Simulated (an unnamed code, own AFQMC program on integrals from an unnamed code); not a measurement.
**ScF2 (quartet): AFQMC on the coupled-cluster ladder as a fragment species, def2-TZVP**

How near does AFQMC come to the top of the ladder for ScF2 (quartet)?

Computed with the unnamed code, Gaussian basis, and an in-house AFQMC program on its integrals; all values are calculated. Level: def2-TZVP, frozen cores.

Plan: PBE (unrestricted); r2SCAN (unrestricted); CCSD(T) on UHF; PBE0 (unrestricted); B3LYP (unrestricted); CCSD(T) on UHF; wB97M-V (unrestricted); B2PLYP (unrestricted); CCSD(T) on UHF; Phaseless AFQMC, CISD trial on UHF.

### Step 1. What is computed

The geometry is a PBE0/def2-SVP stationary point (not a proven minimum).

3 atoms, charge 0, spin multiplicity 4.

Atoms are counted from 1 here; the program's logs count them from 0.

Bond lengths: Sc1–F2 2.042 Å, Sc1–F3 2.042 Å. Angles: F2–Sc1–F3 56.7°.

### Step 2. PBE (unrestricted)

The input, in.yaml:

```yaml
crystal:
  periodic: [false, false, false]
  atoms:
    - {symbol: Sc, position_ang: [-0.425225, -0.170424, -0.057746]}
    - {symbol: F, position_ang: [1.387999, -1.041429, 0.292766]}
    - {symbol: F, position_ang: [-0.029974, -2.134947, -0.450420]}
basis:
  gaussian: {orbitals: def2-TZVP}
magnetization: {spin_polarized: true, initial_magnetization: 3}
hamiltonian: {xc: {name: PBE}}
output: {orbitals: {seedname: orbitals}}
```

The run is started by

```bash
> dft run in.yaml --threads 1 --pin off --events-out ev --progress --plain --max-ram 5632MiB --backend cpu
```

Output:

```text
Functional definition: PBE
  name "PBE"
  cite "Perdew, Burke & Ernzerhof, Phys. Rev. Lett. 77, 3865 (1996) doi:10.1103/PhysRevLett.77.3865"
  parent pbe
  parameter kappa = 0.804
  parameter beta = 0.06672455060314922
  exchange = pbe_x(kappa = kappa, mu = beta*pi^2/3)
  correlation = pbe_c(beta = beta)
760 factors; their error is unknown
mean field evaluation 1: about -26115.7058 eV, gradient 3.7e1 eV
mean field evaluation 2: about -26107.1206 eV, gradient 6.0e1 eV
mean field evaluation 4: about -26122.7222 eV, gradient 5.7e0 eV
mean field evaluation 8: about -26122.8877 eV, gradient 4.9e-1 eV
mean field evaluation 16: about -26122.8538 eV, gradient 9.7e-4 eV
mean field evaluation 32: about -26122.8653 eV, gradient 9.5e-2 eV
mean field evaluation 64: about -26122.8708 eV, gradient 1.0e-1 eV
mean field evaluation 96: about -26122.2201 eV, gradient 5.6e0 eV
mean field evaluation 128: about -26122.7259 eV, gradient 2.8e0 eV
mean field evaluation 160: about -26122.7979 eV, gradient 8.1e-1 eV
mean field -26122.86542331 eV, -959.9975975925 hartree, gradient 9.7e-6 eV, S^2 3.752603; 10 other end points of the search recorded, 0 dependent functions left out
reference -26122.86547631 eV, -959.9975995403 hartree; 21, 18 occupied and 86, 89 virtual orbitals, 760 factors
Total energy: -26122.86547631 eV, -959.9975995403 hartree
```

Run time: 27 s. Hardware: 1 thread of AMD EPYC 7R13 (Zen 3), shared host; peak memory 3 GiB.

From the report: ⟨S²⟩ of the determinant 3.753 (pure quartet: 3.75).

### Step 3. r2SCAN (unrestricted)

in.yaml, as its differences from that of step 2:

```diff
@@ -9,3 +9,2 @@
 magnetization: {spin_polarized: true, initial_magnetization: 3}
-hamiltonian: {xc: {name: PBE}}
-output: {orbitals: {seedname: orbitals}}
+hamiltonian: {xc: {name: r2SCAN}}
```

Launched as before.

Output, shortened:

```text
Functional definition: r2SCAN
  name "r2SCAN"
  cite "Furness, Kaplan, Ning, Perdew & Sun, J. Phys. Chem. Lett. 11, 8208 (2020) doi:10.1021/acs.jpclett.0c02405"
  cite "Furness, Kaplan, Ning, Perdew & Sun, J. Phys. Chem. Lett. 11, 9248 (2020) doi:10.1021/acs.jpclett.0c03077"
  parent r2scan
[...]
760 factors; their error is unknown
[...]
mean field -26130.87184130 eV, -960.2918280268 hartree, gradient 4.8e-6 eV, S^2 3.755888; 10 other end points of the search recorded, 0 dependent functions left out
reference -26130.87187201 eV, -960.2918291552 hartree; 21, 18 occupied and 86, 89 virtual orbitals, 760 factors
Total energy: -26130.87187201 eV, -960.2918291552 hartree
```

It took 58 s on 1 thread of AMD EPYC 7R13 (Zen 3), shared host; peak memory 3 GiB.

From the report: ⟨S²⟩ of the determinant 3.756 (pure quartet: 3.75).

### Step 4. CCSD(T) on UHF

in.yaml, as its differences from that of step 3:

```diff
@@ -9,2 +9,2 @@
 magnetization: {spin_polarized: true, initial_magnetization: 3}
-hamiltonian: {xc: {name: r2SCAN}}
+correlation: {method: ccsd_t, electrons: outside_noble_gas, hamiltonian_folder: ham}
```

The run is started by

```bash
> dft run in.yaml --threads 1 --pin off --events-out ev --progress --plain --max-ram 16896MiB --backend cuda --devices 0, --max-vram 18GiB
```

Output, shortened:

```text
Functional definition: HF
  name "HF"
  cite "Fock, Z. Phys. 61, 126 (1930) doi:10.1007/BF01340294"
  parent pbe
[...]
851 factors; integrals over basis functions are off by at most 9.4e-4 eV
[...]
mean field -26087.16419863 eV, -958.6856017848 hartree, gradient 2.5e-6 eV, S^2 3.767979; 44 other end points of the search recorded, 0 dependent functions left out
determinant -26087.16419863 eV, -958.6856017848 hartree, with singles and doubles -26101.38929361 eV, -959.2083643831 hartree
determinant -26087.16382247 eV, -958.6855879612 hartree, with singles and doubles -26101.39329337 eV, -959.2085113715 hartree
determinant -26087.12732049 eV, -958.6842465379 hartree, with singles and doubles -26101.40067035 eV, -959.2087824704 hartree
determinant -26087.07956378 eV, -958.6824915113 hartree, with singles and doubles -26101.48993646 eV, -959.2120629396 hartree
[...]
determinant -26086.86904766 eV, -958.6747551864 hartree, with singles and doubles -26101.36525667 eV, -959.2074810420 hartree
determinant -26086.71203899 eV, -958.6689852244 hartree, with singles and doubles -26101.12551940 eV, -959.1986708597 hartree
determinant -26086.65011586 eV, -958.6667095913 hartree, with singles and doubles -26101.16606466 eV, -959.2001608704 hartree
[...]
11 core orbitals not correlated, not the lowest: weight in the atoms' cores, before any rotation towards them, 0.704 or more for the frozen orbitals, at most 0.294 for the correlated occupied ones
reference -26087.07956386 eV, -958.6824915144 hartree; 10, 7 occupied and 86, 89 virtual orbitals, 851 factors
second order -14.18971542 eV of doubles, -0.00000000 eV of singles
cycle   1  -13.97628862 eV  change   -7.1e-1 eV  update   7.1e-2
[...]
cycle  17  -14.46112951 eV  change   -4.2e-6 eV  update   5.6e-6
perturbative correction -0.44455586 eV, -0.0163371265 hartree
WARN: these amplitudes may be one of several solutions (largest doubles amplitude 0.05, level shift 4.66 eV)
Total energy: -26101.98524923 eV, -959.2302653482 hartree
```

Run time: 97 s. Hardware: 1 × NVIDIA H100 80GB HBM3 with 1 thread of AMD EPYC 7R13 (Zen 3), shared host; peak host memory 3 GiB.

From the report: ⟨S²⟩ of the determinant 3.787 (pure quartet: 3.75); correlation -14.9057 eV; T1 0.021; largest double amplitude 0.05. The report flags that the cluster equations may have other roots.

This run also writes the integrals to the folder ham.

### Step 5. PBE0 (unrestricted)

in.yaml, as its differences from that of step 4:

```diff
@@ -9,2 +9,3 @@
 magnetization: {spin_polarized: true, initial_magnetization: 3}
-correlation: {method: ccsd_t, electrons: outside_noble_gas, hamiltonian_folder: ham}
+hamiltonian: {xc: {name: PBE0}}
+output: {orbitals: {seedname: orbitals}}
```

The run is started by

```bash
> dft run in.yaml --threads 1 --pin off --events-out ev --progress --plain --max-ram 5632MiB --backend cpu
```

Output, shortened:

```text
Functional definition: PBE0
  name "PBE0"
  cite "Adamo & Barone, J. Chem. Phys. 110, 6158 (1999) doi:10.1063/1.478522"
  cite "Perdew, Burke & Ernzerhof, Phys. Rev. Lett. 77, 3865 (1996) doi:10.1103/PhysRevLett.77.3865"
  parent pbe
[...]
865 factors; their error is unknown
[...]
mean field -26123.46215696 eV, -960.0195271497 hartree, gradient 4.2e-6 eV, S^2 3.757392; 5 other end points of the search recorded, 0 dependent functions left out
reference -26123.46219753 eV, -960.0195286407 hartree; 21, 18 occupied and 86, 89 virtual orbitals, 865 factors
Total energy: -26123.46219753 eV, -960.0195286407 hartree
```

Wall time 24 s (1 thread of AMD EPYC 7R13 (Zen 3), shared host); peak memory 3 GiB.

From the report: ⟨S²⟩ of the determinant 3.757 (pure quartet: 3.75).

### Step 6. B3LYP (unrestricted)

in.yaml, as its differences from that of step 5:

```diff
@@ -9,3 +9,2 @@
 magnetization: {spin_polarized: true, initial_magnetization: 3}
-hamiltonian: {xc: {name: PBE0}}
-output: {orbitals: {seedname: orbitals}}
+hamiltonian: {xc: {name: B3LYP}}
```

The command is unchanged.

Output, shortened:

```text
Functional definition: B3LYP
  name "B3LYP"
  cite "Stephens, Devlin, Chabalowski & Frisch, J. Phys. Chem. 98, 11623 (1994) doi:10.1021/j100096a001"
  cite "Becke, Phys. Rev. A 38, 3098 (1988) doi:10.1103/PhysRevA.38.3098"
  cite "Lee, Yang & Parr, Phys. Rev. B 37, 785 (1988) doi:10.1103/PhysRevB.37.785"
  cite "Vosko, Wilk & Nusair, Can. J. Phys. 58, 1200 (1980) doi:10.1139/p80-159"
[...]
865 factors; their error is unknown
[...]
mean field -26134.38309518 eV, -960.4208642269 hartree, gradient 4.7e-6 eV, S^2 3.756444; 4 other end points of the search recorded, 0 dependent functions left out
reference -26134.38330817 eV, -960.4208720539 hartree; 21, 18 occupied and 86, 89 virtual orbitals, 865 factors
Total energy: -26134.38330817 eV, -960.4208720539 hartree
```

Run time: 13 s. Hardware: 1 thread of AMD EPYC 7R13 (Zen 3), shared host; peak memory 3 GiB.

From the report: ⟨S²⟩ of the determinant 3.756 (pure quartet: 3.75).

### Step 7. CCSD(T) on UHF

in.yaml, as its differences from that of step 6:

```diff
@@ -7,4 +7,4 @@
 basis:
-  gaussian: {orbitals: def2-TZVP}
+  gaussian: {orbitals: def2-TZVPP}
 magnetization: {spin_polarized: true, initial_magnetization: 3}
-hamiltonian: {xc: {name: B3LYP}}
+correlation: {method: ccsd_t, electrons: outside_noble_gas}
```

The run is started by

```bash
> dft run in.yaml --threads 1 --pin off --events-out ev --progress --plain --max-ram 16896MiB --backend cuda --devices 0, --max-vram 18GiB
```

Output, shortened:

```text
Functional definition: HF
  name "HF"
  cite "Fock, Z. Phys. 61, 126 (1930) doi:10.1007/BF01340294"
  parent pbe
[...]
847 factors; integrals over basis functions are off by at most 9.8e-4 eV
[...]
mean field -26087.29783267 eV, -958.6905127451 hartree, gradient 3.1e-6 eV, S^2 3.768076; 43 other end points of the search recorded, 0 dependent functions left out
determinant -26087.29783267 eV, -958.6905127451 hartree, with singles and doubles -26101.58319540 eV, -959.2154901424 hartree
determinant -26087.29745659 eV, -958.6904989244 hartree, with singles and doubles -26101.58700810 eV, -959.2156302564 hartree
determinant -26087.26483345 eV, -958.6893000461 hartree, with singles and doubles -26101.59858919 eV, -959.2160558537 hartree
determinant -26087.20844740 eV, -958.6872278969 hartree, with singles and doubles -26101.69265220 eV, -959.2195126058 hartree
[...]
determinant -26086.99171811 eV, -958.6792632423 hartree, with singles and doubles -26101.57545033 eV, -959.2152055163 hartree
determinant -26086.84114121 eV, -958.6737296433 hartree, with singles and doubles -26101.33429784 eV, -959.2063433258 hartree
determinant -26086.77543340 eV, -958.6713149259 hartree, with singles and doubles -26101.37723013 eV, -959.2079210583 hartree
[...]
11 core orbitals not correlated, not the lowest: weight in the atoms' cores, before any rotation towards them, 0.709 or more for the frozen orbitals, at most 0.289 for the correlated occupied ones
reference -26087.20844743 eV, -958.6872278982 hartree; 10, 7 occupied and 105, 108 virtual orbitals, 847 factors
second order -14.26011457 eV of doubles, -0.00000000 eV of singles
cycle   1  -14.06351794 eV  change   -4.6e-1 eV  update   7.6e-2
[...]
cycle  17  -14.53755296 eV  change   -7.7e-6 eV  update   5.9e-6
perturbative correction -0.45898523 eV, -0.0168673961 hartree
WARN: these amplitudes may be one of several solutions (largest doubles amplitude 0.04, level shift 3.20 eV)
Total energy: -26102.20498562 eV, -959.2383405116 hartree
```

It took 1.9 min on 1 × NVIDIA H100 80GB HBM3 with 1 thread of AMD EPYC 7R13 (Zen 3), shared host; peak host memory 3 GiB.

From the report: ⟨S²⟩ of the determinant 3.788 (pure quartet: 3.75); correlation -14.9965 eV; T1 0.022; largest double amplitude 0.04. The report flags that the cluster equations may have other roots.

(Part 1 of 2 ends here.)
